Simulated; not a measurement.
# NiO2: debugging inputs

Aim, for NiO2: alter the input in ways that users do by mistake, and trace each outcome to its cause.

Method: DFT r2SCAN, scalar-relativistic, plane waves, PAW.

4 further runs of the same task are left out: 2 for a broken database entry, 1 that didn't finish, 1 set aside as unsound or not needed. Runs told in other sessions of the task aren't counted.

**1. Starting point**

Symmetry: C2/m, No. 12, monoclinic system. The conventional cell has a = 4.875 Å, b = 2.814 Å, c = 4.802 Å, α = 90.00°, β = 109.55°, γ = 90.00°. Around Ni (site symmetry 2/m) lie 6 O at 1.92 to 1.95 Å. O (site symmetry m) is surrounded by 3 Ni at 1.92 to 1.95 Å.

Cell or atoms stand a little off a more symmetric structure (R-3m at a tolerance of 0.3 Å), so results at this geometry aren't those of that ideal crystal.

Structure file:

```cif
data_structure
_symmetry_space_group_name_H-M 'P 1'
_symmetry_Int_Tables_number 1
_cell_length_a 2.8146
_cell_length_b 2.8146
_cell_length_c 4.8023
_cell_angle_alpha 106.851
_cell_angle_beta 106.851
_cell_angle_gamma 59.987
_cell_volume 31.04
loop_
_atom_site_label
_atom_site_type_symbol
_atom_site_fract_x
_atom_site_fract_y
_atom_site_fract_z
_atom_site_occupancy
Ni1 Ni 0.00000 0.00000 0.00000 1
O1 O 0.73800 0.73800 0.23100 1
O2 O 0.26200 0.26200 0.76900 1
```

Source of the structure: the Crystallography Open Database. It is taken as it stands there.

**2. The base input**

Input file input.yaml:

```yaml
crystal:
  lattice:
    - [2.4377, -1.40705, 0.0]
    - [2.4377, 1.40705, 0.0]
    - [-1.60732, 0.0, 4.52531]
  atoms:
    - { symbol: Ni, position: [0.0, 0.0, 0.0] }
    - { symbol: O, position: [0.738, 0.738, 0.231] }
    - { symbol: O, position: [0.262, 0.262, 0.769] }
basis:
  ecutwfc: 500
kpoints:
  mp_grid: { grid: [12, 12, 6] }
hamiltonian:
  xc: r2scan
scf:
  occupations: { method: gaussian, width: 0.02 }
output:
  forces: true
  stress: true
  eigenvalues: true
  populations: true
```

Its results, from an earlier run: -2326.5355 eV/atom at zero smearing, pressure -18.41 GPa, largest force 2.226 eV/Å, gap on the mesh 1.15 eV, in 9 SCF cycles and 43 s.

Besides its fault, a trial may differ from the base in small things (no populations, a cap on cycles, a coarser mesh, a wider smearing) that keep it short.

**3. Trial 1: an altered input**

Input file input.yaml:

```yaml
crystal:
  lattice:
    - [2.4377, -1.40705, 0.0]
    - [2.4377, 1.40705, 0.0]
    - [-1.60732, 0.0, 4.52531]
  atoms:
    - { symbol: Ni, position: [0.738, 0.738, 0.231] }
    - { symbol: O, position: [0.0, 0.0, 0.0] }
    - { symbol: O, position: [0.262, 0.262, 0.769] }
basis:
  ecutwfc: 500
kpoints:
  mp_grid: { grid: [12, 12, 6] }
hamiltonian:
  xc: r2scan
scf:
  occupations: { method: gaussian, width: 0.1 }
  max_iter: 72
output:
  forces: true
  stress: true
  eigenvalues: true
```

Launch:

```sh
$ dft run input.yaml --threads 1 --pin off --max-ram 2560MiB --backend cpu --events-out ev --progress --plain --runs-dir out
```

What it wrote (excerpt; [...] marks lines left out):

```text
Warning: RAYON_NUM_THREADS=1 ignored (pool sized by the plan → 1); use --threads N
[...]
Pseudopotentials: kind: paw
Pseudopotential: Ni, paw, valence charge 18, recommended cutoff 500 eV (meta_gga), Ni.paw
Pseudopotential: O, paw, valence charge 6, recommended cutoff 500 eV (meta_gga), O.paw
Functional definition: r2SCAN
[...]
Crystal: 3 atoms, lattice volume = 31.043 Å³
Basis set: ecut = 500 eV, 791 PW (Γ), exchange–correlation on 96×96×144 points (64 copies of the dense FFT grid, shifted against one another)
Bands: 19, of which v1, the nominal top of the filled ones, is band 15 counted from 1 (14 counted from 0)
Symmetry: 2 space group operations
Space group: Cm (ITA 8), of the structure as read, at distance tolerance 3.1e-5 Å
k-points: 242 of 864 (time reversal used)
[...]
SCF iter   1: F=—  HF=-6973.545007 eV  |F-HF|=—  |Δ(HF+E_count)|=         —  Δρ=2.85e-2  dr2=1.70e-1  dr2_τ=5.98e-2  ethr=1.77e-3  ⟨swp⟩=4.7  Hψ=18230  notcnv=0
[...]
SCF iter   8: F=-6973.597589 eV  HF=-6973.597589 eV  |F-HF|=1.70e-8  |Δ(HF+E_count)|=   2.68e-8  Δρ=1.87e-5  dr2=6.61e-8  dr2_τ=2.88e-9  ethr=3.33e-10  ⟨swp⟩=3.7  Hψ=20964  notcnv=0
[...]
SCF converged after 8 iterations
Free energy (F): -6973.597589 eV
[...]
E sigma→0 (E₀):  -6973.593546 eV
Entropy (-TS):   -0.008085 eV (-2.695 meV/atom)
Fermi energy:    8.610068 eV
[...]
--- Forces (eV/Å), atoms counted from 1 ---
  atom   1  Ni     0.14726032    -0.00000000     0.76972457
  atom   2  O     -0.28585469    -0.00000000     3.12799502
  atom   3  O      0.13861088     0.00000000    -3.89754397
[...]
--- Stress (GPa, compression-positive) ---
        4.866387       0.000000       0.603824
        0.000000       5.246366       0.000000
        0.603822       0.000000      -3.754593
  P = ⅓ Tr σ = 2.1194 GPa (21.194 kbar)
--- Band table (eV; the first three rows and the last of 242) ---
  k-point 0: bands = ["-98.2560", "-57.2522", "-57.2299", "-57.0812", "-14.0833", "-8.2751", "2.3203", "3.3412", "3.4856", "6.2997", "6.8995", "6.9644", "7.5157", "7.5232", "7.8853", "9.4859", "9.6365", "10.0531", "20.5558"]
[...]
```

Run time: 53 s. Hardware: 1 thread of Intel Xeon at 2.50GHz (Skylake/Cascade Lake), shared host; peak memory 0.57 GiB.

Cause: The run ends without an error, yet its numbers are not those of the crystal and state that were meant. The fault is two atoms' positions swapped. Two unlike atoms sit on each other's sites. It gives an energy at zero smearing 2.00 eV per atom above the sound run's, a pressure of 2.1 GPa against -18.4, a largest force of 3.90 eV/Å against 2.23 and no gap against 1.15 eV. The cure is the atoms on their own sites.

**4. Trial 2: an altered input**

Input file input.yaml:

```yaml
crystal:
  lattice:
    - [2.4377, -1.40705, 0.0]
    - [2.4377, 1.40705, 0.0]
    - [-1.60732, 0.0, 4.52531]
  atoms:
    - { symbol: Ni, position: [0.0, 0.0, 0.0] }
    - { symbol: O, position: [0.262, 0.262, 0.769] }
basis:
  ecutwfc: 500
kpoints:
  mp_grid: { grid: [12, 12, 6] }
hamiltonian:
  xc: r2scan
scf:
  occupations: { method: fixed }
output:
  forces: true
  stress: true
  eigenvalues: true
```

Launch:

```sh
$ dft run input.yaml --threads 1 --pin off --max-ram 2560MiB --backend cpu --events-out ev --progress --plain --runs-dir out
```

What it wrote (excerpt; [...] marks lines left out):

```text
Warning: RAYON_NUM_THREADS=1 ignored (pool sized by the plan → 1); use --threads N
[...]
Pseudopotentials: kind: paw
Pseudopotential: Ni, paw, valence charge 18, recommended cutoff 500 eV (meta_gga), Ni.paw
Pseudopotential: O, paw, valence charge 6, recommended cutoff 500 eV (meta_gga), O.paw
Functional definition: r2SCAN
[...]
Crystal: 2 atoms, lattice volume = 31.043 Å³
Basis set: ecut = 500 eV, 791 PW (Γ), exchange–correlation on 96×96×144 points (64 copies of the dense FFT grid, shifted against one another)
Bands: 16, of which v1, the nominal top of the filled ones, is band 12 counted from 1 (11 counted from 0)
Symmetry: 2 space group operations
Space group: Cm (ITA 8), of the structure as read, at distance tolerance 3.1e-5 Å
k-points: 242 of 864 (time reversal used)
[...]
SCF iter   1: F=—  HF=-6411.226182 eV  |F-HF|=—  |Δ(HF+E_count)|=         —  Δρ=2.14e-2  dr2=1.21e-1  dr2_τ=6.14e-2  ethr=1.77e-3  ⟨swp⟩=4.1  Hψ=14879  notcnv=0  defer=459
[...]
SCF iter   9: F=-6411.284551 eV  HF=-6411.284551 eV  |F-HF|=4.19e-9  |Δ(HF+E_count)|=   2.88e-7  Δρ=1.05e-5  dr2=2.84e-8  dr2_τ=1.53e-9  ethr=4.17e-10  ⟨swp⟩=5.8  Hψ=20860  notcnv=0
[...]
SCF converged after 9 iterations
Free energy (F): -6411.284551 eV
[...]
E sigma→0 (E₀):  -6411.284551 eV
Fermi energy:    6.226891 eV
[...]
--- Forces (eV/Å), atoms counted from 1 ---
  atom   1  Ni     0.10418773     0.00000000    -3.04342141
  atom   2  O     -0.10420018    -0.00000000     3.04356830
[...]
--- Stress (GPa, compression-positive) ---
      -16.337430      -0.000000       0.551272
       -0.000000     -16.066909      -0.000000
        0.551354      -0.000000     -20.551674
  P = ⅓ Tr σ = -17.6520 GPa (-176.520 kbar)
--- Band table (eV; the first three rows and the last of 242) ---
  k-point 0: bands = ["-101.7222", "-60.7049", "-60.6812", "-60.4733", "-14.4438", "-0.0005", "1.3750", "1.4430", "3.6755", "3.7210", "4.2774", "5.0972", "6.2500", "6.3241", "15.2677", "16.7417"]
[...]
```

Wall time 59 s (1 thread of Intel Xeon at 2.50GHz (Skylake/Cascade Lake), shared host); peak memory 0.56 GiB.

What went wrong: The run ends without an error, yet its numbers are not those of the crystal and state that were meant. The fault is an atom left out of the cell, with fixed occupations. The cell lacks one atom of the formula. What is left is metallic, which fixed occupations cannot describe. It gives a pressure of -17.7 GPa against -18.4, a largest force of 3.05 eV/Å against 2.23 and no gap against 1.15 eV. The cure is the whole cell, and a smearing where it is needed.

**5. What came out**

| quantity | value |
| --- | --- |
| trial 1 | two atoms' positions swapped: converged, wrong result |
| trial 2 | an atom left out of the cell, with fixed occupations: converged, wrong result |

What this shows: The listed cell is far from this method's equilibrium (-18.4 GPa, forces up to 2.23 eV/Å), so its values are not those of the relaxed crystal. Of the 2 altered inputs in this session: 2 finished with a wrong result. Those that finish are the dangerous kind: their numbers look like results, and only the log's warnings or a comparison with a sound run give them away. Spin polarisation is off in the runs that give these values; a magnetic solution could lie lower.
